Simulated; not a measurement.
# MoSeS: the cost of one run

Program: an electronic-structure code. Level of theory: DFT PBE+D3(BJ), scalar-relativistic, plane waves, PAW. These are calculated values, not measurements.

2 further runs of the same task are left out: 2 set aside as unsound or not needed.

## (1) The system as given

The structure is hexagonal, space group P-6m2 (No. 187). Conventional cell: a = 3.211 Å, b = 3.211 Å, c = 12.409 Å, α = 90.00°, β = 90.00°, γ = 120.00°. Mo (site symmetry -6m2) is surrounded by 6 S at 2.41 Å. Mo (site symmetry -6m2) is surrounded by 6 Se at 2.51 Å. Se (site symmetry 3m) is surrounded by 3 Mo at 2.51 Å. S (site symmetry 3m) has 3 Mo at 2.41 Å as nearest neighbours.

As a file:

```
CELL_PARAMETERS angstrom
3.21050 0.00000 0.00000
-1.60525 2.78038 0.00000
0.00000 0.00000 12.40925
ATOMIC_POSITIONS crystal
Mo 0.33333 0.66667 0.05091
Mo 0.66667 0.33333 0.55096
Se 0.33333 0.66667 0.68783
Se 0.33333 0.66667 0.41408
S 0.66667 0.33333 0.92631
S 0.66667 0.33333 0.17552
```

It goes back to an entry of the Materials Project, which need not be the stable form.

This cell was relaxed beforehand with the same method: volume 18.46 Å³/atom, gap on the mesh 0.66 eV.

## (2) Zero of energy

The reference gives a free energy of -22661.5705 eV, pressure -0.01 GPa, largest force 0.004 eV/Å and gap on the mesh 0.66 eV. It was computed beforehand with the settings of the runs below.

## (3) Breaking the symmetry

All atoms moved at random, sigma 0.15 Å a component, cell strained at random, sigma 0.06. Displacements in the unstrained cell, with the mean shift removed:

```tsv
atom	ux (Å)	uy (Å)	uz (Å)
Mo1	-0.079	0.148	-0.103
Mo2	0.037	-0.030	0.170
Se3	-0.161	0.021	-0.061
Se4	0.262	0.227	-0.177
S5	0.104	-0.285	0.131
S6	-0.163	-0.081	0.041
```

Strain (xx, yy, zz, yz, xz, xy; engineering shear): (0.0755, -0.1038, -0.0357, -0.0289, 0.0638, 0.0789).

## (4) Single point of the disturbed structure

The input, input.yaml:

```yaml
crystal:
  lattice:
    - [3.4529028205, 0.1266588376, 0.1023529999]
    - [-1.6167616393, 2.4285452867, -0.0913973631]
    - [0.3956152883, -0.1795119004, 11.9660246903]
  atoms:
    - { symbol: Mo, position: [0.3355008516, 0.7199429171, 0.0425970647] }
    - { symbol: Mo, position: [0.6726154915, 0.3224725982, 0.5646275463] }
    - { symbol: Se, position: [0.2869934103, 0.6741012473, 0.6828949811] }
    - { symbol: Se, position: [0.4556216846, 0.7483046054, 0.3998019457] }
    - { symbol: S, position: [0.6477063615, 0.2308107025, 0.9368567339] }
    - { symbol: S, position: [0.6015622005, 0.3043679295, 0.1788257283] }
basis:
  ecutwfc: 420
kpoints:
  mp_grid: { grid: [9, 9, 2] }
hamiltonian:
  xc: pbe
  dispersion: d3bj
scf:
  occupations: { method: gaussian, width: 0.05 }
output:
  forces: true
  stress: true
  eigenvalues: true
```

On the command line:

```console
> dft run input.yaml --threads 1 --pin off --max-ram 2560MiB --backend cpu --events-out ev --progress --plain --runs-dir out
```

What time and memory should one allow on 1 thread of Intel Xeon 6975P-C (Granite Rapids), shared host?

About 17 s, with a peak of 0.55 GiB.
